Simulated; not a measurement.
# Cu3Pt: response to strain

Aim: deform Cu3Pt (equal xx and yy strain of -2 %) and compute stress, forces and field gradients with LAPW, PAW and all-electron datasets made for the crystal.

Method: DFT LDA, scalar-relativistic.

## (1) The structure to begin with

The structure is cubic, space group Pm-3m (No. 221). The conventional cell has a = 3.710 Å, b = 3.710 Å, c = 3.710 Å, α = 90.00°, β = 90.00°, γ = 90.00°. Cu (site symmetry 4/mmm) has 8 Cu at 2.62 Å and 4 Pt at 2.62 Å in its first shell of neighbours. Around Pt (site symmetry m-3m) lie 12 Cu at 2.62 Å.

As a file:

```
Cu Pt
1.0
     3.71000    0.00000    0.00000
     0.00000    3.71000    0.00000
     0.00000    0.00000    3.71000
Cu Pt
3 1
Direct
  0.00000 0.50000 0.50000
  0.50000 0.00000 0.50000
  0.50000 0.50000 0.00000
  0.00000 0.00000 0.00000
```

Atoms are numbered in the order of the input: Cu1, Cu2, Cu3, Pt4.

## (2) After the deformation

Space group Pm-3m before, P4/mmm after.

## (3) LAPW, all electrons

File input.yaml:

```yaml
crystal:
  lattice:
    - [3.6358, 0.0, 0.0]
    - [0.0, 3.6358, 0.0]
    - [0.0, 0.0, 3.71]
  atoms:
    - { symbol: Cu, position: [0.0, 0.5, 0.5] }
    - { symbol: Cu, position: [0.5, 0.0, 0.5] }
    - { symbol: Cu, position: [0.5, 0.5, 0.0] }
    - { symbol: Pt, position: [0.0, 0.0, 0.0] }
kpoints:
  mp_grid: { grid: [9, 9, 9] }
  band_path:
    path:
      - [0.0, 0.0, 0.0]
      - [0.0, 0.5, 0.0]
      - [0.5, 0.5, 0.0]
      - [0.0, 0.0, 0.0]
      - [0.0, 0.0, 0.5]
      - [0.0, 0.5, 0.5]
      - [0.5, 0.5, 0.5]
      - [0.0, 0.0, 0.5]
      - [0.0, 0.5, 0.0]
    npoints: 5
scf:
  occupations: { method: fermi_dirac, width: 0.05 }
hamiltonian:
  xc: lda
  pseudopotentials: { kind: all_electron, lapw: { basis_error: 0.001 } }
output:
  forces: true
  stress: true
  eigenvalues: true
```

Started as:

```bash
dft run input.yaml --threads 1 --pin off --max-ram 4096MiB --backend cpu --events-out ev --progress --plain --runs-dir out
```

The program printed (excerpt; [...] marks lines left out):

```text
LAPW: plane waves up to 8.971 Å⁻¹, error target 1.0e-3 eV per atom; small_component_spin mean_spin; Cu in spheres of 1.257 Å, 19 of its electrons in bands, Dirac shells []; Pt in spheres of 1.314 Å, 42 of its electrons in bands, Dirac shells []
[...]
Pseudopotentials: kind: all_electron
Pseudopotential: Cu, LAPW, valence charge 19, Koelling and Harmon's equation, gaussian nucleus
Pseudopotential: Pt, LAPW, valence charge 42, Koelling and Harmon's equation, gaussian nucleus
Functional definition: SPW92
[...]
Crystal: 4 atoms, lattice volume = 49.043 Å³
Basis set: ecut = 306.6094184677154 eV, 603 PW (Γ), exchange–correlation at level 2
Bands: 60, of which v1, the nominal top of the filled ones, is band 50 counted from 1 (49 counted from 0)
Symmetry: 16 space group operations
Space group: P4/mmm (ITA 123), of the structure as read, at distance tolerance 3.7e-5 Å
k-points: 75 of 729
[...]
SCF iter   1: F=—  HF=-635578.119731 eV  |F-HF|=—  |Δ(HF+E_count)|=         —  Δρ=5.24e-2  dr2=1.09e0  ethr=1.10e-3  ⟨swp⟩=2.0  Hψ=29628  notcnv=0
[...]
SCF iter  12: F=-635574.765533 eV  HF=-635574.765533 eV  |F-HF|=1.16e-7  |Δ(HF+E_count)|=   4.06e-7  Δρ=1.07e-5  dr2=8.24e-8  ethr=1.13e-9  ⟨swp⟩=2.0  Hψ=12816  notcnv=0
[...]
NSCF: frozen V_eff on 41 k-points
SCF converged after 12 iterations
Free energy (F): -635574.765533 eV
[...]
E sigma→0 (E₀):  -635574.757833 eV
Entropy (-TS):   -0.015399 eV (-3.850 meV/atom)
Fermi energy:    20.284771 eV
[...]
--- Forces (eV/Å), atoms counted from 1 ---
  atom   1  Cu     0.00000000     0.00000000     0.00000000
  atom   2  Cu    -0.00000000     0.00000000     0.00000000
  atom   3  Cu     0.00000000    -0.00000000     0.00000000
  atom   4  Pt    -0.00000000     0.00000000     0.00000000
[...]
--- Stress (GPa, compression-positive) ---
       -4.642679       0.000000       0.000000
        0.000000      -4.642679       0.000000
        0.000000       0.000000      -6.132891
  P = ⅓ Tr σ = -5.1394 GPa (-51.394 kbar)
--- Band table (eV; the first three rows and the last of 75) ---
[...]
```

Wall time 1.7 min (1 thread of Arm Neoverse V2, shared host); peak memory 0.83 GiB.

Read from it: pressure -5.14 GPa; no gap.

## (4) PAW with frozen cores

File input.yaml:

```yaml
crystal:
  lattice:
    - [3.6358, 0.0, 0.0]
    - [0.0, 3.6358, 0.0]
    - [0.0, 0.0, 3.71]
  atoms:
    - { symbol: Cu, position: [0.0, 0.5, 0.5] }
    - { symbol: Cu, position: [0.5, 0.0, 0.5] }
    - { symbol: Cu, position: [0.5, 0.5, 0.0] }
    - { symbol: Pt, position: [0.0, 0.0, 0.0] }
kpoints:
  mp_grid: { grid: [9, 9, 9] }
scf:
  occupations: { method: fermi_dirac, width: 0.05 }
hamiltonian:
  xc: lda
  pseudopotentials: { kind: paw }
output:
  forces: true
  stress: true
  eigenvalues: true
  efg: { contact_densities: true }
```

Started as:

```bash
dft run input.yaml --threads 1 --pin off --max-ram 4096MiB --backend cpu --events-out ev --progress --plain --runs-dir out
```

The program printed (excerpt; [...] marks lines left out):

```text
Pt: output.efg is read without spin–orbit coupling, which moves field gradients at and beside such atoms by some per cent and up to a factor of two; PAW files take it under magnetization.noncollinear and magnetization.spin_orbit
[...]
Pseudopotentials: kind: paw
Pseudopotential: Cu, paw, valence charge 19, recommended cutoff 420 eV (normal)
Pseudopotential: Pt, paw, valence charge 18, recommended cutoff 420 eV (normal)
[... 1 set-up line as earlier in the session ...]
[...]
Crystal: 4 atoms, lattice volume = 49.043 Å³
Basis set: ecut = 420 eV, 941 PW (Γ)
Bands: 45, of which v1, the nominal top of the filled ones, is band 38 counted from 1 (37 counted from 0)
[... 2 set-up lines as earlier in the session ...]
k-points: 75 of 729
[...]
--- Stress (GPa, compression-positive) ---
       -4.617017       0.000000       0.000000
        0.000000      -4.617017       0.000000
        0.000000       0.000000      -6.108499
  P = ⅓ Tr σ = -5.1142 GPa (-51.142 kbar)
--- PAW observables at the nuclei: V_zz in 10²¹ V/m², potentials from the cell's mean, atoms counted from 1 ---
  atom   1  Cu V_zz =    +2.634618   η = 0.0462   by run symmetry: allowed
            electrostatic potential = -3765.706497 V   contact ρ = 146778.482777 e/Å³
  atom   2  Cu V_zz =    +2.634618   η = 0.0462   by run symmetry: allowed
            electrostatic potential = -3765.706497 V   contact ρ = 146778.482777 e/Å³
  atom   3  Cu V_zz =    +2.675759   η = 0.0000   by run symmetry: allowed
            electrostatic potential = -3765.731869 V   contact ρ = 146779.050682 e/Å³
  atom   4  Pt V_zz =    -0.090658   η = 0.0000   by run symmetry: allowed
            electrostatic potential = -16121.517973 V   contact ρ = 12038616.507898 e/Å³
--- Band table (eV; the first three rows and the last of 75) ---
[...]
```

Wall time 9.7 s (1 thread of Arm Neoverse V2, shared host); peak memory 0.46 GiB.

Result: pressure -5.11 GPa; no gap; Vzz Cu1 2.63 (η = 0.05), Cu3 2.68 (η = 0.00), Pt4 -0.09 (η = 0.00) (10²¹ V/m²).

## (5) Datasets made for this crystal

input.yaml, as its differences from that of step 4:

```diff
@@ -16,3 +16,3 @@
   xc: lda
-  pseudopotentials: { kind: paw }
+  pseudopotentials: { kind: all_electron, datasets: crystal }
 output:
```

Started as:

```bash
dft run input.yaml --threads 1 --pin off --max-ram 4096MiB --backend cpu --events-out ev --progress --plain --runs-dir out
```

The program printed (excerpt; [...] marks lines left out):

```text
[...]
Pt: output.efg is read without spin–orbit coupling, which moves field gradients at and beside such atoms by some per cent and up to a factor of two; PAW files take it under magnetization.noncollinear and magnetization.spin_orbit
[...]
[... 1 set-up line as earlier in the session ...]
Pseudopotential: Cu, paw, valence charge 19, recommended cutoff 320 eV (normal), Koelling and Harmon's equation, gaussian nucleus
Pseudopotential: Pt, paw, valence charge 18, recommended cutoff 320 eV (normal), Koelling and Harmon's equation, gaussian nucleus
[... 1 set-up line as earlier in the session ...]
[...]
Crystal: 4 atoms, lattice volume = 49.043 Å³
Basis set: ecut = 320 eV, 627 PW (Γ)
Bands: 26, of which v1, the nominal top of the filled ones, is band 22 counted from 1 (21 counted from 0)
[... 2 set-up lines as earlier in the session ...]
[...]
        0.000000      -4.644817       0.000000
        0.000000       0.000000      -6.134997
  P = ⅓ Tr σ = -5.1415 GPa (-51.415 kbar)
  It holds what live shells' own plane waves past their cutoff add
--- PAW observables at the nuclei: V_zz in 10²¹ V/m², potentials from the cell's mean, atoms counted from 1 ---
  atom   1  Cu V_zz =    +2.639763   η = 0.0473   by run symmetry: allowed
            electrostatic potential = -3762.658960 V   contact ρ = 146847.720877 e/Å³
  atom   2  Cu V_zz =    +2.639763   η = 0.0473   by run symmetry: allowed
            electrostatic potential = -3762.658960 V   contact ρ = 146847.720877 e/Å³
  atom   3  Cu V_zz =    +2.673625   η = 0.0000   by run symmetry: allowed
            electrostatic potential = -3762.684046 V   contact ρ = 146848.288230 e/Å³
  atom   4  Pt V_zz =    -0.095687   η = 0.0000   by run symmetry: allowed
            electrostatic potential = -16115.072719 V   contact ρ = 12031256.654926 e/Å³
--- Band table (eV; the first three rows and the last of 75) ---
[... band rows left out ...]
[...]
```

It took 27 s on 1 thread of Arm Neoverse V2, shared host; peak memory 0.85 GiB.

In short: pressure -5.14 GPa; no gap; Vzz Cu1 2.64 (η = 0.05), Cu3 2.67 (η = 0.00), Pt4 -0.10 (η = 0.00) (10²¹ V/m²).

## (6) Side by side

Stress (GPa, compression positive):

```csv
method,xx,yy,zz,yz,xz,xy
LAPW,-4.64,-4.64,-6.13,0.00,0.00,0.00
PAW,-4.62,-4.62,-6.11,0.00,0.00,0.00
crystal datasets,-4.64,-4.64,-6.13,0.00,0.00,0.00
```

| method | pressure (GPa) | Vzz Cu1 (10²¹ V/m²) | Vzz Cu3 (10²¹ V/m²) | Vzz Pt4 (10²¹ V/m²) | SCF cycles, by the record's count |
| --- | --- | --- | --- | --- | --- |
| LAPW | -5.14 | – | – | – | 12 |
| PAW | -5.11 | 2.63 | 2.68 | -0.09 | 8 |
| crystal datasets | -5.14 | 2.64 | 2.67 | -0.10 | 12 |

## (7) Results

| quantity | value |
| --- | --- |
| pressure | LAPW -5.14, PAW -5.11, crystal datasets -5.14 GPa |
| largest shear or deviatoric stress (LAPW) | 0.99 GPa |

**Reading.** The largest part of the stress beyond the pressure is 0.99 GPa in size, in the zz component; the atoms are carried along and not relaxed. No run of the undeformed cell stands beside it, so pressure and stress hold what the given cell had before the change, as far as its symmetry allows. PAW: stress within 0.03 GPa of LAPW. Crystal datasets: stress within 0.01 GPa of LAPW. Spin-orbit coupling is left out, though the cell holds Pt; in elements this heavy it can shift bands and gaps by tenths of an eV.
